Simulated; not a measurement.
**The series with 19 electrons, Pu⁷⁵⁺ to Og⁹⁹⁺**

One table from this session's results is given with a row withheld; the runs are named, their logs left out.

The numbers are computed with a radial shooting solver on a logarithmic mesh, Libxc functionals (scalar-relativistic Kohn-Sham, r2SCAN, spin-unpolarised, spherical densities, finite nucleus), except any that are marked as measured or tabulated.

## The system

| Property | Result |
| --- | --- |
| electrons | 19 |
| ions | Pu⁷⁵⁺, Cm⁷⁷⁺, Cf⁷⁹⁺, Fm⁸¹⁺, No⁸³⁺, Rf⁸⁵⁺, Sg⁸⁷⁺, Hs⁸⁹⁺, Ds⁹¹⁺, Cn⁹³⁺, Fl⁹⁵⁺, Lv⁹⁷⁺, Og⁹⁹⁺ |
| configuration | [Ar] 3d1 |

Outer shells as boxes (Hund's rule):

[Ar] 3d1
```
[Ar] core
3d [↑ ][  ][  ][  ][  ]
```

Set-up of the first run:

The run's settings:

```text
Z 94
configuration [Ar] 3d1
relativity scalar-relativistic
functional r2scan,r2scan
spin unpolarised
nucleus finite rms 5.8948 fm
c 137.035999084
```

Command:

```
$ python run_ks.py task.json out
```

This one command runs every case of the session in turn.

Steps of the session up to this table: Pu⁷⁵⁺; Cm⁷⁷⁺; Cf⁷⁹⁺; Fm⁸¹⁺; No⁸³⁺; Rf⁸⁵⁺; Sg⁸⁷⁺; Hs⁸⁹⁺; Ds⁹¹⁺; Cn⁹³⁺; Fl⁹⁵⁺; Lv⁹⁷⁺; Og⁹⁹⁺.

One table of the session follows, with a row left open; its other results are not shown here.

```
  ion  E (hartree)  ε(2p) (eV)  ε(3s) (eV)  ε(3p) (eV)  ε(3d) (eV)
Pu⁷⁵⁺  -22735.3601      -25355    -11447.6    -10292.8     -9478.8
Cm⁷⁷⁺  -23896.6034      -26653    -12113.8    -10843.1     -9975.4
Cf⁷⁹⁺  -25099.2713      -27988    -12807.9    -11410.0    -10485.2
Fm⁸¹⁺  -26345.6374      -29362    -13531.6    -11993.7    -11008.3
No⁸³⁺  -27638.0951      -30774    -14286.9    -12594.5    -11544.7
Rf⁸⁵⁺  -28978.1037      -32226    -15074.9    -13212.6    -12094.5
Sg⁸⁷⁺  -30369.1019      -33718    -15898.4    -13848.3    -12657.7
Hs⁸⁹⁺  -31813.6030      -35251    -16759.4    -14501.8    -13234.3
Ds⁹¹⁺  -33312.3892      -36825    -17658.9    -15173.5    -13824.6
Cn⁹³⁺  -34871.9377      -38440    -18601.7    -15863.7    -14428.5
Fl⁹⁵⁺  -36494.1524      -40099    -19589.7    -16572.7    -15046.1
Lv⁹⁷⁺            ?           ?           ?           ?           ?
Og⁹⁹⁺  -39945.7702      -43545      -21716    -18048.3    -16322.6
```

**Question.** Estimate the row for Lv⁹⁷⁺.

As computed: E (hartree): -38183.9297; ε(2p) (eV): -41800; ε(3s) (eV): -20627; ε(3p) (eV): -17300.8; ε(3d) (eV): -15677.4. In the column «E (hartree)» it lies between Og⁹⁹⁺ (-39945.7702) and Fl⁹⁵⁺ (-36494.1524).

The configuration is held, so it need not be the ground state of every ion.

Run times: 13 timed runs behind this took 0.08 to 5.4 s of wall time each (median 0.09 s), on one thread of Arm Neoverse N1. The hosts were shared with other jobs.
